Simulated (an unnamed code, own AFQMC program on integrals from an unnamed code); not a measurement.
# PdSiH3+ (singlet): AFQMC on the coupled-cluster ladder, def2-TZVP, part 2 of 2

unnamed code, Gaussian basis, and an in-house AFQMC program on its integrals; all values are calculated; def2-TZVP, frozen cores. Earlier steps stand in the parts before.

### 10 wB97M-V (unrestricted)

Contents of in.yaml:

```yaml
crystal:
  periodic: [false, false, false]
  atoms:
    - {symbol: Pd, position_ang: [-0.008441, 0.000000, 0.495778]}
    - {symbol: Si, position_ang: [-0.002884, 0.000000, -1.681844]}
    - {symbol: H, position_ang: [-0.151027, -1.237209, -2.475232]}
    - {symbol: H, position_ang: [-0.151027, 1.237209, -2.475232]}
    - {symbol: H, position_ang: [1.273663, 0.000000, -0.531265]}
basis:
  gaussian: {orbitals: def2-TZVP}
total_charge: 1
magnetization: {spin_polarized: true, initial_magnetization: 0}
hamiltonian: {xc: {name: wB97M-V}}
output: {orbitals: {seedname: orbitals}}
```

Run with:

```
dft run in.yaml --threads 1 --pin off --events-out ev --progress --plain --max-ram 5120MiB --backend cpu
```

The log of the run, cut to the lines that bear on the results:

```text
Functional definition: wB97M-V
  name "wB97M-V"
  cite "Mardirossian & Head-Gordon, J. Chem. Phys. 144, 214110 (2016) doi:10.1063/1.4952647"
  cite "Becke, J. Chem. Phys. 107, 8554 (1997) doi:10.1063/1.475007"
  cite "Vydrov & Van Voorhis, J. Chem. Phys. 133, 244103 (2010) doi:10.1063/1.3521275"
  # Of w^i u^j: cxij and so on, Table III.
[...]
  gx(w, u) = 1 - cx + cx01*u + cx10*w
  gss(w, u) = css00 + css04*u^4 + css10*w + css20*w^2 + css43*w^4*u^3
  gos(w, u) = cos00 + cos10*w + (cos20 + cos21*u)*w^2 + (cos60 + cos61*u)*w^6
[...]
      + integral(e_c_pw_mod_opposite_spin*gos(b97_w_opposite, b97_u_opposite)) + vv10(b, c)
743 factors; their error is unknown
195 factors; integrals over basis functions are off by at most 2.0e-5 eV
[...]
mean field -11396.19054645 eV, -418.8022779665 hartree, gradient 4.4e-5 eV, S^2 0.000000; 1 other end points of the search recorded, 0 dependent functions left out
reference -11396.19059531 eV, -418.8022797622 hartree; 17, 17 occupied and 78, 78 virtual orbitals, 743 factors
Total energy: -11396.19059531 eV, -418.8022797622 hartree
```

It took 13 s on 1 thread of AMD EPYC 7R13 (Zen 3), shared host; peak memory 0.73 GiB.

From the report: ⟨S²⟩ of the determinant 0.000 (pure singlet: 0.00).

### 11 B2PLYP (unrestricted)

in.yaml, as its differences from that of step 10:

```diff
@@ -12,3 +12,3 @@
 magnetization: {spin_polarized: true, initial_magnetization: 0}
-hamiltonian: {xc: {name: wB97M-V}}
-output: {orbitals: {seedname: orbitals}}
+hamiltonian: {xc: {name: B2PLYP}}
+correlation: {electrons: outside_noble_gas}
```

Launched as before.

The log of the run, cut to the lines that bear on the results:

```text
Functional definition: B2PLYP
  name "B2PLYP"
  cite "Grimme, J. Chem. Phys. 124, 034108 (2006) doi:10.1063/1.2148954"
  cite "Becke, Phys. Rev. A 38, 3098 (1988) doi:10.1103/PhysRevA.38.3098"
  cite "Lee, Yang & Parr, Phys. Rev. B 37, 785 (1988) doi:10.1103/PhysRevB.37.785"
[...]
755 factors; integrals over basis functions are off by at most 1.0e-3 eV
[...]
mean field -11386.35062422 eV, -418.4406674944 hartree, gradient 4.0e-6 eV, S^2 0.000000; 2 other end points of the search recorded, 0 dependent functions left out
9 core orbitals not correlated: weight in the atoms' cores, before any rotation towards them, 1.000 or more for the frozen orbitals, at most 0.000 for the correlated occupied ones
reference -11386.35077145 eV, -418.4406729050 hartree; 8, 8 occupied and 78, 78 virtual orbitals, 755 factors
second order -14.30453861 eV of doubles, -0.00000000 eV of singles
Total energy: -11390.21299687 eV, -418.5826070714 hartree
```

It took 7.5 s on 1 thread of AMD EPYC 7R13 (Zen 3), shared host; peak memory 1.6 GiB.

From the report: ⟨S²⟩ of the determinant 0.000 (pure singlet: 0.00).

### 12 Phaseless AFQMC, CISD trial on RHF

It reads the integrals that the CCSD(T) run on this determinant wrote.

Run with:

```
afqmc ham --method phaseless --trial cisd --walkers 4000 --populations 20 --least-time 60 --time-step 0.005 --steps-per-block 50 --equilibration-blocks 40 --max-blocks 4000 --target-error 0.00024 --factor-cut 1e-05 --seed 9047 --release-times 0.24,0.6,1.2,1.8,2.6 --release-step 0.04 --release-every 4 --taylor-order 6
```

The log of the run:

```text
orbitals 86  electrons 8 8  factors 695 of 755
reference energy -417.44062884 Eh
CCSD correlation -0.42456200 Eh in 18 cycles, weight of the determinant in the CISD state 0.8473
energy of the start -417.865189 Eh
 block  time / (1/Eh)  mean weight  energy / Eh
     1     0.250  0.9995  -417.858247
     2     0.500  0.9998  -417.864700
     3     0.750  0.9998  -417.869372
     4     1.000  1.0001  -417.871901
     5     1.250  0.9999  -417.874366
     6     1.500  0.9995  -417.877051
     7     1.750  0.9999  -417.879053
     8     2.000  1.0001  -417.879276
     9     2.250  1.0001  -417.879821
    10     2.500  0.9995  -417.880015
    13     3.250  1.0003  -417.881030
    16     4.000  0.9994  -417.881802
    19     4.750  0.9998  -417.881130
    22     5.500  1.0001  -417.881501
    25     6.250  1.0006  -417.883523
    28     7.000  0.9998  -417.883263
    31     7.750  1.0001  -417.884647
    34     8.500  1.0004  -417.885237
    37     9.250  0.9999  -417.882398
    40    10.000  1.0001  -417.882440
    43    10.750  0.9998  -417.882624
    46    11.500  1.0000  -417.883050
    49    12.250  1.0000  -417.882321
    52    13.000  1.0000  -417.882065
    55    13.750  0.9997  -417.882349
    58    14.500  1.0000  -417.882833
    61    15.250  0.9999  -417.881295
    64    16.000  0.9999  -417.881182
    67    16.750  1.0001  -417.884423
    70    17.500  1.0001  -417.881897
    73    18.250  0.9999  -417.881704
    76    19.000  1.0002  -417.883202
    79    19.750  0.9995  -417.882760
    82    20.500  1.0003  -417.882017
    85    21.250  1.0004  -417.882479
    88    22.000  1.0001  -417.881776
    91    22.750  0.9998  -417.882169
    94    23.500  1.0001  -417.884048
    97    24.250  0.9999  -417.883375
   100    25.000  0.9998  -417.883557
   103    25.750  1.0000  -417.882067
   106    26.500  1.0002  -417.883760
   109    27.250  0.9995  -417.883294
   112    28.000  0.9999  -417.882817
   115    28.750  1.0001  -417.880865
   118    29.500  0.9997  -417.882982
   121    30.250  1.0003  -417.883469
   124    31.000  0.9999  -417.881366
error from the spread of 20 populations
released: time / (1/Eh)  energy / Eh  error  mean overlap
  0.24  -417.882937  0.000236  0.9970
  0.60  -417.883186  0.000229  0.9945
  1.20  -417.883154  0.000308  0.9890
  1.80  -417.883836  0.000436  0.9737
  2.60  -417.883873  0.000337  0.9652
energy -417.882665 +/- 0.000223 Eh
```

Energy -11371.1666 ± 0.0061 eV. Caveats: constraint bias not in the error.

### 13 UHF

in.yaml, as its differences from that of step 11:

```diff
@@ -12,3 +12,3 @@
 magnetization: {spin_polarized: true, initial_magnetization: 0}
-hamiltonian: {xc: {name: B2PLYP}}
-correlation: {electrons: outside_noble_gas}
+hamiltonian: {xc: hf}
+output: {orbitals: {seedname: orbitals}}
```

Run with:

```
dft run in.yaml --threads 1 --pin off --events-out ev --progress --plain --max-ram 15360MiB --backend cuda --devices 0, --max-vram 18GiB
```

The log of the run, cut to the lines that bear on the results:

```text
Functional definition: HF
  name "HF"
  cite "Fock, Z. Phys. 61, 126 (1930) doi:10.1007/BF01340294"
  parent pbe
[...]
934 factors; their error is unknown
[...]
mean field -11359.21842743 eV, -417.4435776533 hartree, gradient 3.7e-5 eV, S^2 0.373662; 4 other end points of the search recorded, 0 dependent functions left out
reference -11359.21842743 eV, -417.4435776533 hartree; 17, 17 occupied and 78, 78 virtual orbitals, 934 factors
Total energy: -11359.21842743 eV, -417.4435776533 hartree
```

Run time: 12 s. Hardware: 1 × NVIDIA H100 80GB HBM3 with 1 thread of AMD EPYC 7R13 (Zen 3), shared host; peak host memory 1.6 GiB.

From the report: ⟨S²⟩ of the determinant 0.374 (pure singlet: 0.00).

### 14 CCSD(T) on UHF

in.yaml, as its differences from that of step 13:

```diff
@@ -12,3 +12,2 @@
 magnetization: {spin_polarized: true, initial_magnetization: 0}
-hamiltonian: {xc: hf}
-output: {orbitals: {seedname: orbitals}}
+correlation: {method: ccsd_t, electrons: outside_noble_gas, hamiltonian_folder: ham}
```

Launched as before.

The log of the run, cut to the lines that bear on the results:

```text
Functional definition: HF
  name "HF"
  cite "Fock, Z. Phys. 61, 126 (1930) doi:10.1007/BF01340294"
  parent pbe
[...]
755 factors; integrals over basis functions are off by at most 1.0e-3 eV
[...]
mean field -11359.21874622 eV, -417.4435893687 hartree, gradient 2.9e-6 eV, S^2 0.373663; 17 other end points of the search recorded, 0 dependent functions left out
determinant -11359.21874622 eV, -417.4435893687 hartree, with singles and doubles -11370.69615107 eV, -417.8653762171 hartree
determinant -11358.23003203 eV, -417.4072547923 hartree, with singles and doubles -11368.86691276 eV, -417.7981529493 hartree
determinant -11357.99342802 eV, -417.3985597553 hartree, with singles and doubles -11368.47229398 eV, -417.7836509766 hartree
determinant -11357.62380634 eV, -417.3849764089 hartree, with singles and doubles -11368.14725250 eV, -417.7717059223 hartree
determinant -11357.53176146 eV, -417.3815938220 hartree, with singles and doubles -11368.00417458 eV, -417.7664479059 hartree
determinant -11359.13818602 eV, -417.4406288357 hartree, with singles and doubles -11370.75525145 eV, -417.8675481160 hartree
9 core orbitals not correlated: weight in the atoms' cores, before any rotation towards them, 0.999 or more for the frozen orbitals, at most 0.000 for the correlated occupied ones
reference -11359.21874622 eV, -417.4435893687 hartree; 8, 8 occupied and 78, 78 virtual orbitals, 755 factors
second order -10.93069042 eV of doubles, -0.00000000 eV of singles
cycle   1  -11.39857244 eV  change   -3.4e-1 eV  update   2.8e-2
[...]
cycle  14  -11.45269457 eV  change    8.0e-6 eV  update   1.2e-5
perturbative correction -0.41605371 eV, -0.0152896916 hartree
Total energy: -11371.08749449 eV, -417.8797578227 hartree
```

It took 46 s on 1 × NVIDIA H100 80GB HBM3 with 1 thread of AMD EPYC 7R13 (Zen 3), shared host; peak host memory 1.6 GiB.

From the report: ⟨S²⟩ of the determinant 0.374 (pure singlet: 0.00); correlation -11.8687 eV; T1 0.064; largest double amplitude 0.04.

This run also writes the integrals to the folder ham.

### 15 CCSDT(Q) on UHF

in.yaml, as its differences from that of step 14:

```diff
@@ -12,2 +12,2 @@
 magnetization: {spin_polarized: true, initial_magnetization: 0}
-correlation: {method: ccsd_t, electrons: outside_noble_gas, hamiltonian_folder: ham}
+correlation: {method: ccsdt_q, electrons: outside_noble_gas}
```

Launched as before.

The log of the run, cut to the lines that bear on the results:

```text
Functional definition: HF
  name "HF"
  cite "Fock, Z. Phys. 61, 126 (1930) doi:10.1007/BF01340294"
  parent pbe
[...]
1477 factors; integrals over basis functions are off by at most 2.1e-7 eV
[...]
mean field -11359.21878023 eV, -417.4435906183 hartree, gradient 2.7e-6 eV, S^2 0.373665; 17 other end points of the search recorded, 0 dependent functions left out
determinant -11359.21878023 eV, -417.4435906183 hartree, with singles and doubles -11370.69619637 eV, -417.8653778821 hartree
determinant -11358.23006219 eV, -417.4072559006 hartree, with singles and doubles -11368.86695656 eV, -417.7981545588 hartree
determinant -11357.99345779 eV, -417.3985608494 hartree, with singles and doubles -11368.47233599 eV, -417.7836525201 hartree
determinant -11357.62383718 eV, -417.3849775425 hartree, with singles and doubles -11368.14729391 eV, -417.7717074441 hartree
determinant -11357.53179121 eV, -417.3815949153 hartree, with singles and doubles -11368.00421742 eV, -417.7664494800 hartree
determinant -11359.13821884 eV, -417.4406300421 hartree, with singles and doubles -11370.75529675 eV, -417.8675497808 hartree
9 core orbitals not correlated: weight in the atoms' cores, before any rotation towards them, 0.999 or more for the frozen orbitals, at most 0.000 for the correlated occupied ones
reference -11359.21878023 eV, -417.4435906183 hartree; 8, 8 occupied and 78, 78 virtual orbitals, 1477 factors
second order -10.93071877 eV of doubles, -0.00000000 eV of singles
cycle   1  -10.67335714 eV  change    2.6e-1 eV  update   1.4e-1
[...]
cycle  28  -11.91783422 eV  change   -2.9e-7 eV  update   1.5e-6
perturbative correction -0.03883621 eV, -0.0014272044 hartree
Total energy: -11371.17545066 eV, -417.8829901520 hartree
```

It took 2.9 min on 1 × NVIDIA H100 80GB HBM3 with 1 thread of AMD EPYC 7R13 (Zen 3), shared host; peak host memory 2.2 GiB.

From the report: ⟨S²⟩ of the determinant 0.374 (pure singlet: 0.00); correlation -11.9567 eV; T1 0.070; largest double amplitude 0.05.

### 16 AFQMC on the ladder

On the RHF determinant, counted from CCSDT(Q) (a yardstick, not exact):

```tsv
level	energy (eV)	from CCSDT(Q) (kcal/mol)	statistical error (kcal/mol)
HF	-11359.1382	+277.80	
MP2	-11370.7762	+9.42	
CCSD	-11370.6911	+11.38	
CCSD(T)	-11371.1463	+0.89	
CCSDT(Q)	-11371.1847	0.00	
Phaseless AFQMC, CISD trial, step 0.005, 4000 walkers	-11371.1666	+0.42	0.14
```

The functionals' totals stand on their own zeros and serve differences with other points: PBE -11395.528 eV; r2SCAN -11399.539 eV; PBE0 -11395.424 eV; B3LYP -11400.987 eV; wB97M-V -11396.191 eV; B2PLYP -11390.213 eV.

### 17 Summary of results

What follows sums up all 2 parts.

| quantity | value |
| --- | --- |
| CCSD(T) on RHF from CCSDT(Q) | +0.89 kcal/mol |
| Phaseless AFQMC, CISD trial on RHF from CCSDT(Q) | +0.42 ± 0.14 kcal/mol |

**Reading.** On RHF the phaseless walk with the CISD trial lies +0.42 kcal/mol from CCSDT(Q), within three error bars. Error bars are statistical and leave out the constraint, the time step and what remains of the start. Pd carries a core potential, and spin-orbit coupling is left out.
